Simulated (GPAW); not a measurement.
# Ir3Rh (Pm-3m) in GPAW: settings compared

One crystal, Ir3Rh, is run at these levels: PBEsol, PBEsol+D3; tasks: relaxation of cell and atoms.

Program: GPAW 26.7.0. These are calculated values, not measurements. Logs are shortened: lines on timing, memory, paths and dates and some standing lists are left out, and cuts for length are marked. The log counts tension as positive stress, the text compression.

## Step 1: The crystal as given

The structure is cubic, space group Pm-3m (No. 221). The conventional cell has a = 3.840 Å, b = 3.840 Å, c = 3.840 Å, α = 90.00°, β = 90.00°, γ = 90.00°. Ir (site symmetry 4/mmm) is surrounded by 8 Ir at 2.72 Å and 4 Rh at 2.72 Å. Rh (site symmetry m-3m) has 12 Ir at 2.72 Å as nearest neighbours.

The cell comes from a database or a generator and needn't be the stable form of this composition.

## Step 2: Relaxation of cell and atoms, PBEsol

run.py

```python
from ase import Atoms
from ase.filters import FrechetCellFilter
from ase.io import write
from ase.optimize import BFGS
from gpaw import GPAW, PW, setup_paths

setup_paths.insert(0, '.')

atoms = Atoms(['Ir', 'Ir', 'Ir', 'Rh'],
              cell=[[3.84033585, 0.0, 0.0],
                    [0.0, 3.84033585, 0.0],
                    [0.0, 0.0, 3.84033585]],
              scaled_positions=[[0.5, 0.5, 0.0],
                                [0.0, 0.5, 0.5],
                                [0.5, 0.0, 0.5],
                                [0.0, 0.0, 0.0]],
              pbc=True)

calc = GPAW(mode=PW(600),
            xc='PBEsol',
            kpts={'size': (7, 7, 7), 'gamma': True},
            occupations={'name': 'fermi-dirac', 'width': 0.05},
            nbands=52,
            convergence={'density': 1e-05, 'forces': 0.0001},
            maxiter=150,
            txt='gpaw.txt')
atoms.calc = calc
opt = BFGS(FrechetCellFilter(atoms), trajectory='relax.traj', logfile='-')
done = opt.run(fmax=0.02, steps=60)
calc.write('gs.gpw')
write('result.traj', atoms)
print('Converged:', done)
print('Cell:', atoms.cell.cellpar().round(4))
print('Volume:', round(atoms.get_volume(), 4))
print(atoms.get_scaled_positions().round(5))
```

Potentials or basis: PAW data sets generated in the run's folder for this functional, pw.

The run is started by

```console
gpaw-setup -f PBEsol Ir Rh
OMP_NUM_THREADS=1 python run.py
```

gpaw.txt:

```text
__  _  _
 | _ |_)|_||  |
 |__||  | ||/\| - 26.7.0

Input parameters:
  mode=PW(ecut=600.0),
  convergence={'density': 1e-05, 'forces': 0.0001},
  kpts=MonkhorstPack(size=(7, 7, 7), gamma=True),
  maxiter=150,
  nbands=52,
  occupations=Occupations(name='fermi-dirac', width=0.05),
  xc=XC(name='PBEsol')

Diagonalizing LCAO Hamiltonian
Converting LCAO to pw mode
   .--------.
  /|        |
 * |        |
 |Ir        |
 | | Ir     |
 | .--------.
 |/    Ir  /
 Rh-------*

Atoms  # Å, Bohr magnetons
|   | symbol |        x |        y |        z |    initial magnetic moments |
|---|--------|----------|----------|----------|-----------------------------|
| 0 |     Ir | 1.920168 | 1.920168 | 0.000000 | ( 0.0000,  0.0000,  0.0000) |
| 1 |     Ir | 0.000000 | 1.920168 | 1.920168 | ( 0.0000,  0.0000,  0.0000) |
| 2 |     Ir | 1.920168 | 0.000000 | 1.920168 | ( 0.0000,  0.0000,  0.0000) |
| 3 |     Rh | 0.000000 | 0.000000 | 0.000000 | ( 0.0000,  0.0000,  0.0000) |

Unit cell  # Å
| periodic |        x |        y |        z |  lengths |    angles |
|----------|----------|----------|----------|----------|-----------|
|      yes | 3.840336 | 0.000000 | 0.000000 | 3.840336 | 90.000000 |
|      yes | 0.000000 | 3.840336 | 0.000000 | 3.840336 | 90.000000 |
|      yes | 0.000000 | 0.000000 | 3.840336 | 3.840336 | 90.000000 |

Number of symmetries: 48
Symmetry operations  # r_c * U_cc + t_c -> r_c
|    | kind |            matrix            |
|----|------|------------------------------|
|  0 |  E   |  1, 0, 0,  0, 1, 0,  0, 0, 1 |
|  1 |  σ   |  1, 0, 0,  0, 1, 0,  0, 0,-1 |
|  2 |  σ   |  1, 0, 0,  0, 0, 1,  0, 1, 0 |
|  3 |  C4  |  1, 0, 0,  0, 0, 1,  0,-1, 0 |
|  4 |  C4  |  1, 0, 0,  0, 0,-1,  0, 1, 0 |
|  5 |  σ   |  1, 0, 0,  0, 0,-1,  0,-1, 0 |
|  6 |  σ   |  1, 0, 0,  0,-1, 0,  0, 0, 1 |
|  7 |  C2  |  1, 0, 0,  0,-1, 0,  0, 0,-1 |
|  8 |  σ   |  0, 1, 0,  1, 0, 0,  0, 0, 1 |
|  9 |  C2  |  0, 1, 0,  1, 0, 0,  0, 0,-1 |
| 10 |  C3  |  0, 1, 0,  0, 0, 1,  1, 0, 0 |
| 11 |  S6  |  0, 1, 0,  0, 0, 1, -1, 0, 0 |
| 12 |  S6  |  0, 1, 0,  0, 0,-1,  1, 0, 0 |
| 13 |  C3  |  0, 1, 0,  0, 0,-1, -1, 0, 0 |
| 14 |  C4  |  0, 1, 0, -1, 0, 0,  0, 0, 1 |
| 15 |  S4  |  0, 1, 0, -1, 0, 0,  0, 0,-1 |
| 16 |  C3  |  0, 0, 1,  1, 0, 0,  0, 1, 0 |
| 17 |  S6  |  0, 0, 1,  1, 0, 0,  0,-1, 0 |
| 18 |  σ   |  0, 0, 1,  0, 1, 0,  1, 0, 0 |
| 19 |  C4  |  0, 0, 1,  0, 1, 0, -1, 0, 0 |
| 20 |  C2  |  0, 0, 1,  0,-1, 0,  1, 0, 0 |
| 21 |  S4  |  0, 0, 1,  0,-1, 0, -1, 0, 0 |
[... 219 lines left out ...]
No gap
No difference between direct/indirect transitions

Stress tensor  # eV/Ang^3
|        x |        y |        z |
|----------|----------|----------|
| 0.039595 | 0.000000 | 0.000000 |
| 0.000000 | 0.039595 | 0.000000 |
| 0.000000 | 0.000000 | 0.039595 |

Forces  # eV/Ang
|        x |        y |       z |
|----------|----------|---------|
| -0.00000 |  0.00000 | 0.00000 |  # Ir   0
|  0.00000 |  0.00000 | 0.00000 |  # Ir   1
| -0.00000 |  0.00000 | 0.00000 |  # Ir   2
|  0.00000 | -0.00000 | 0.00000 |  # Rh   3

Interpolating wave functions to new cell

         Ir
            Ir
              Ir
       Rh

Atoms  # Å, Bohr magnetons
|   | symbol |         x |         y |        z |    initial magnetic moments |
|---|--------|-----------|-----------|----------|-----------------------------|
| 0 |     Ir |  1.916327 |  1.916327 | 0.000000 | ( 0.0000,  0.0000,  0.0000) |
| 1 |     Ir | -0.000000 |  1.916327 | 1.916327 | ( 0.0000,  0.0000,  0.0000) |
| 2 |     Ir |  1.916327 | -0.000000 | 1.916327 | ( 0.0000,  0.0000,  0.0000) |
| 3 |     Rh |  0.000000 | -0.000000 | 0.000000 | ( 0.0000,  0.0000,  0.0000) |

Unit cell  # Å
| periodic |         x |         y |        z |  lengths |    angles |
|----------|-----------|-----------|----------|----------|-----------|
|      yes |  3.832654 | -0.000000 | 0.000000 | 3.832654 | 90.000000 |
|      yes | -0.000000 |  3.832654 | 0.000000 | 3.832654 | 90.000000 |
|      yes |  0.000000 |  0.000000 | 3.832654 | 3.832654 | 90.000000 |

Number of symmetries: 48
Symmetry operations  # r_c * U_cc + t_c -> r_c
|    | kind |            matrix            |
|----|------|------------------------------|
|  0 |  E   |  1, 0, 0,  0, 1, 0,  0, 0, 1 |
|  1 |  σ   |  1, 0, 0,  0, 1, 0,  0, 0,-1 |
|  2 |  σ   |  1, 0, 0,  0, 0, 1,  0, 1, 0 |
|  3 |  C4  |  1, 0, 0,  0, 0, 1,  0,-1, 0 |
|  4 |  C4  |  1, 0, 0,  0, 0,-1,  0, 1, 0 |
|  5 |  σ   |  1, 0, 0,  0, 0,-1,  0,-1, 0 |
|  6 |  σ   |  1, 0, 0,  0,-1, 0,  0, 0, 1 |
|  7 |  C2  |  1, 0, 0,  0,-1, 0,  0, 0,-1 |
|  8 |  σ   |  0, 1, 0,  1, 0, 0,  0, 0, 1 |
|  9 |  C2  |  0, 1, 0,  1, 0, 0,  0, 0,-1 |
| 10 |  C3  |  0, 1, 0,  0, 0, 1,  1, 0, 0 |
| 11 |  S6  |  0, 1, 0,  0, 0, 1, -1, 0, 0 |
| 12 |  S6  |  0, 1, 0,  0, 0,-1,  1, 0, 0 |
| 13 |  C3  |  0, 1, 0,  0, 0,-1, -1, 0, 0 |
| 14 |  C4  |  0, 1, 0, -1, 0, 0,  0, 0, 1 |
| 15 |  S4  |  0, 1, 0, -1, 0, 0,  0, 0,-1 |
| 16 |  C3  |  0, 0, 1,  1, 0, 0,  0, 1, 0 |
| 17 |  S6  |  0, 0, 1,  1, 0, 0,  0,-1, 0 |
| 18 |  σ   |  0, 0, 1,  0, 1, 0,  1, 0, 0 |
| 19 |  C4  |  0, 0, 1,  0, 1, 0, -1, 0, 0 |
| 20 |  C2  |  0, 0, 1,  0,-1, 0,  1, 0, 0 |
| 21 |  S4  |  0, 0, 1,  0,-1, 0, -1, 0, 0 |
[... 153 lines left out ...]
convergence criteria:
- Maximum integral of absolute [dens]ity change: 1e-05 electrons / valence electron
- Maximum change in the atomic [forces] across last 2 cycles: 0.0001 eV/Ang OR
Maximum error relative to the maximum force is below inf
- Maximum [total energy] change in last 3 cyles: 0.0005 eV / valence electron
- Maximum integral of absolute [eigenst]ate change: 4e-08 eV^2 / valence electron
maximum number of iterations: 150

SCF iterations
|iter     | |      energy | eigst |  dens |force |
|---------|-|-------------|-------|-------|------|
|iter:   1| |  -39.188900 | -2.63 |       |      |
|iter:   2| |  -39.187734 | -4.86 | -2.42 |      |
|iter:   3| |  -39.184368c| -4.16 | -2.47 |      |
|iter:   4| |  -39.185088c| -4.63 | -2.97 |      |
|iter:   5| |  -39.183751c| -5.07 | -2.80 |      |
|iter:   6| |  -39.183861c| -5.62 | -3.50 |      |
|iter:   7| |  -39.183908c| -5.69 | -3.84 |      |
|iter:   8| |  -39.183908c| -7.68c| -4.85 |      |
|iter:   9| |  -39.183909c| -7.97c| -5.13c|      |
|iter:  10| |  -39.183909c| -8.22c| -6.14c|-22.90c|

Converged in 10 steps
Energy contributions relative to reference atoms: (reference = -1583113.306910)

Energy contributions:
  Kinetic:          -1.183481
  Coulomb:          -1.131163
  Zero:             -0.769279
  External:          0.000000
  Xc:              -36.077812
  Entropy:          -0.044348
  Spinorbit:         0.000000
  ----------------------------
  Free energy:     -39.206082
  Extrapolated:    -39.183909

dipole moment: (-25.602492, -25.602492, -25.602492)  # |e|*Ang
[... 7 lines left out ...]
|         16 |         7.006 |     2.000 |
|         17 |         7.006 |     2.000 |
|         18 |         7.006 |     2.000 |
|         19 |        10.307 |     2.000 |
|         20 |        10.307 |     2.000 |
|         21 |        10.307 |     2.000 |
[... 8 lines left out ...]
|         30 |        15.615 |     0.000 |
|         31 |        15.615 |     0.000 |
|        ... |               |           |
|         51 |        35.991 |     0.000 |

No gap
No difference between direct/indirect transitions

Stress tensor  # eV/Ang^3
|         x |         y |        z |
|-----------|-----------|----------|
|  0.027023 | -0.000000 | 0.000000 |
| -0.000000 |  0.027023 | 0.000000 |
|  0.000000 |  0.000000 | 0.027023 |

Forces  # eV/Ang
|        x |        y |        z |
|----------|----------|----------|
|  0.00000 |  0.00000 | -0.00000 |  # Ir   0
| -0.00000 |  0.00000 |  0.00000 |  # Ir   1
|  0.00000 | -0.00000 |  0.00000 |  # Ir   2
|  0.00000 |  0.00000 |  0.00000 |  # Rh   3

Interpolating wave functions to new cell

         Ir
            Ir
              Ir
       Rh

Atoms  # Å, Bohr magnetons
|   | symbol |         x |         y |         z |    initial magnetic moments |
|---|--------|-----------|-----------|-----------|-----------------------------|
| 0 |     Ir |  1.908250 |  1.908250 |  0.000000 | ( 0.0000,  0.0000,  0.0000) |
| 1 |     Ir |  0.000000 |  1.908250 |  1.908250 | ( 0.0000,  0.0000,  0.0000) |
| 2 |     Ir |  1.908250 |  0.000000 |  1.908250 | ( 0.0000,  0.0000,  0.0000) |
| 3 |     Rh | -0.000000 | -0.000000 | -0.000000 | ( 0.0000,  0.0000,  0.0000) |

Unit cell  # Å
| periodic |         x |         y |        z |  lengths |    angles |
|----------|-----------|-----------|----------|----------|-----------|
|      yes |  3.816500 |  0.000000 | 0.000000 | 3.816500 | 90.000000 |
|      yes |  0.000000 |  3.816500 | 0.000000 | 3.816500 | 90.000000 |
|      yes | -0.000000 | -0.000000 | 3.816500 | 3.816500 | 90.000000 |

Number of symmetries: 48
Symmetry operations  # r_c * U_cc + t_c -> r_c
|    | kind |            matrix            |
|----|------|------------------------------|
|  0 |  E   |  1, 0, 0,  0, 1, 0,  0, 0, 1 |
|  1 |  σ   |  1, 0, 0,  0, 1, 0,  0, 0,-1 |
|  2 |  σ   |  1, 0, 0,  0, 0, 1,  0, 1, 0 |
|  3 |  C4  |  1, 0, 0,  0, 0, 1,  0,-1, 0 |
|  4 |  C4  |  1, 0, 0,  0, 0,-1,  0, 1, 0 |
|  5 |  σ   |  1, 0, 0,  0, 0,-1,  0,-1, 0 |
|  6 |  σ   |  1, 0, 0,  0,-1, 0,  0, 0, 1 |
|  7 |  C2  |  1, 0, 0,  0,-1, 0,  0, 0,-1 |
|  8 |  σ   |  0, 1, 0,  1, 0, 0,  0, 0, 1 |
|  9 |  C2  |  0, 1, 0,  1, 0, 0,  0, 0,-1 |
| 10 |  C3  |  0, 1, 0,  0, 0, 1,  1, 0, 0 |
| 11 |  S6  |  0, 1, 0,  0, 0, 1, -1, 0, 0 |
| 12 |  S6  |  0, 1, 0,  0, 0,-1,  1, 0, 0 |
| 13 |  C3  |  0, 1, 0,  0, 0,-1, -1, 0, 0 |
| 14 |  C4  |  0, 1, 0, -1, 0, 0,  0, 0, 1 |
| 15 |  S4  |  0, 1, 0, -1, 0, 0,  0, 0,-1 |
| 16 |  C3  |  0, 0, 1,  1, 0, 0,  0, 1, 0 |
| 17 |  S6  |  0, 0, 1,  1, 0, 0,  0,-1, 0 |
| 18 |  σ   |  0, 0, 1,  0, 1, 0,  1, 0, 0 |
| 19 |  C4  |  0, 0, 1,  0, 1, 0, -1, 0, 0 |
| 20 |  C2  |  0, 0, 1,  0,-1, 0,  1, 0, 0 |
| 21 |  S4  |  0, 0, 1,  0,-1, 0, -1, 0, 0 |
[... 153 lines left out ...]
convergence criteria:
- Maximum integral of absolute [dens]ity change: 1e-05 electrons / valence electron
- Maximum change in the atomic [forces] across last 2 cycles: 0.0001 eV/Ang OR
Maximum error relative to the maximum force is below inf
- Maximum [total energy] change in last 3 cyles: 0.0005 eV / valence electron
- Maximum integral of absolute [eigenst]ate change: 4e-08 eV^2 / valence electron
maximum number of iterations: 150

SCF iterations
|iter     | |      energy | eigst |  dens |force |
|---------|-|-------------|-------|-------|------|
|iter:   1| |  -39.215186 | -1.99 |       |      |
|iter:   2| |  -39.210097 | -4.21 | -2.10 |      |
|iter:   3| |  -39.194358c| -3.54 | -2.15 |      |
|iter:   4| |  -39.198105c| -4.03 | -2.67 |      |
|iter:   5| |  -39.192392c| -4.46 | -2.50 |      |
|iter:   6| |  -39.192871c| -4.92 | -3.18 |      |
|iter:   7| |  -39.193027c| -5.15 | -3.58 |      |
|iter:   8| |  -39.193028c| -7.17 | -4.55 |      |
|iter:   9| |  -39.193029c| -7.49c| -4.82 |      |
|iter:  10| |  -39.193029c| -7.85c| -5.81c|      |
|iter:  11| |  -39.193029c| -8.37c| -6.13c|-23.08c|

Converged in 11 steps
Energy contributions relative to reference atoms: (reference = -1583113.306910)

Energy contributions:
  Kinetic:           5.870074
  Coulomb:          -7.113601
  Zero:             -0.788171
  External:          0.000000
  Xc:              -37.139459
  Entropy:          -0.043744
  Spinorbit:         0.000000
  ----------------------------
  Free energy:     -39.214900
  Extrapolated:    -39.193029

dipole moment: (-25.499706, -25.499706, -25.499706)  # |e|*Ang
[... 7 lines left out ...]
|         16 |         7.140 |     2.000 |
|         17 |         7.140 |     2.000 |
|         18 |         7.140 |     2.000 |
|         19 |        10.501 |     2.000 |
|         20 |        10.501 |     2.000 |
|         21 |        10.501 |     2.000 |
[... 8 lines left out ...]
|         30 |        15.921 |     0.000 |
|         31 |        15.921 |     0.000 |
|        ... |               |           |
|         51 |        36.435 |     0.000 |

No gap
No difference between direct/indirect transitions

Stress tensor  # eV/Ang^3
|         x |         y |         z |
|-----------|-----------|-----------|
| -0.000805 |  0.000000 |  0.000000 |
|  0.000000 | -0.000805 |  0.000000 |
|  0.000000 |  0.000000 | -0.000805 |

Forces  # eV/Ang
|        x |        y |        z |
|----------|----------|----------|
| -0.00000 |  0.00000 | -0.00000 |  # Ir   0
|  0.00000 |  0.00000 |  0.00000 |  # Ir   1
|  0.00000 |  0.00000 |  0.00000 |  # Ir   2
|  0.00000 | -0.00000 | -0.00000 |  # Rh   3

# Writing to gs.gpw (mode='')
```

Wall time 1.8 min (1 thread of Arm Neoverse V2, shared host); peak memory 0.24 GiB.

What came out:

| Quantity | Value |
| --- | --- |
| Free energy | -39.2149 eV |
| Relaxed volume | 13.90 Å³/atom |
| Relaxed cell | a = 3.817 Å, b = 3.817 Å, c = 3.817 Å, α = 90.00°, β = 90.00°, γ = 90.00° |
| Space group after relaxing (to 0.05 Å) | Pm-3m (No. 221) |
| Energy gained by relaxing | 5.1 meV/atom |
| Ionic steps | 3 |
| Pressure after relaxing | 0.1 GPa |
| Band gap on the k mesh | none (metal or under the smearing width) |

The path:
```
step  energy change (eV)  largest force (eV/Å)  pressure (GPa)  volume (Å³)
   1              0.0000                0.0000           -6.34        56.64
   2             -0.0112                0.0000           -4.33        56.30
   3             -0.0203                0.0000            0.13        55.59
```

Final structure:
```cif
data_structure
_symmetry_space_group_name_H-M 'P 1'
_symmetry_Int_Tables_number 1
_cell_length_a 3.8165
_cell_length_b 3.8165
_cell_length_c 3.8165
_cell_angle_alpha 90.000
_cell_angle_beta 90.000
_cell_angle_gamma 90.000
_cell_volume 55.59
loop_
_atom_site_label
_atom_site_type_symbol
_atom_site_fract_x
_atom_site_fract_y
_atom_site_fract_z
_atom_site_occupancy
Ir1 Ir 0.50000 0.50000 0.00000 1
Ir2 Ir 0.00000 0.50000 0.50000 1
Ir3 Ir 0.50000 0.00000 0.50000 1
Rh1 Rh 0.00000 0.00000 0.00000 1
```

Caveat: the real-space grid changes only in steps as the cell moves.

## Step 3: Relaxation of cell and atoms, PBEsol+D3

run.py: that of step 2 with these lines changed.

```diff
@@ -1,2 +1,3 @@
 from ase import Atoms
+from ase.calculators.mixing import SumCalculator
 from ase.filters import FrechetCellFilter
@@ -4,2 +5,3 @@
 from ase.optimize import BFGS
+from dftd3.ase import DFTD3
 from gpaw import GPAW, PW, setup_paths
@@ -26,3 +28,3 @@
             txt='gpaw.txt')
-atoms.calc = calc
+atoms.calc = SumCalculator([calc, DFTD3(method='pbesol', damping='d3zero')])
 opt = BFGS(FrechetCellFilter(atoms), trajectory='relax.traj', logfile='-')
```

Potentials or basis: PAW data sets generated in the run's folder for this functional, pw.

The run is started by

```console
gpaw-setup -f PBEsol Ir Rh
OMP_NUM_THREADS=1 python run.py
```

Wall time 2.4 min (1 thread of Arm Neoverse V2, shared host); peak memory 0.28 GiB.

Results (log left out):

```
Free energy                            : -41.4227 eV
Relaxed volume                         : 13.60 Å³/atom
Relaxed cell                           : a = 3.790 Å, b = 3.790 Å, c = 3.790 Å, α = 90.00°, β = 90.00°, γ = 90.00°
Space group after relaxing (to 0.05 Å) : Pm-3m (No. 221)
Energy gained by relaxing              : 24.9 meV/atom
Ionic steps                            : 4
Pressure after relaxing                : 0.0 GPa
Band gap on the k mesh                 : none (metal or under the smearing width)
Dispersion energy per atom             : -0.560 eV
```

The path:
```tsv
step	energy change (eV)	largest force (eV/Å)	pressure (GPa)	volume (Å³)
1	0.0000	0.0000	-13.90	56.64
2	-0.0543	0.0000	-9.64	55.90
3	-0.0993	0.0000	0.66	54.32
4	-0.0995	0.0000	-0.03	54.42
```

Final structure:
```
Ir Rh
1.0
     3.78953    0.00000    0.00000
     0.00000    3.78953    0.00000
     0.00000    0.00000    3.78953
Ir Rh
3 1
Direct
  0.50000 0.50000 0.00000
  0.00000 0.50000 0.50000
  0.50000 0.00000 0.50000
  0.00000 0.00000 0.00000
```

Levels at points of the mesh, in eV from the Fermi level:
```csv
k point,band 27,band 28,band 29,band 30,band 31,band 32,band 33,band 34
"(0.00, 0.00, 0.00)",1.21,1.21,1.21,1.24,1.85,1.85,1.85,2.14
```

Caveat: the real-space grid changes only in steps as the cell moves; pairwise dispersion overbinds metals, which lowers pressure and volume. The run has no spin-orbit coupling, so splittings on Ir are missing.
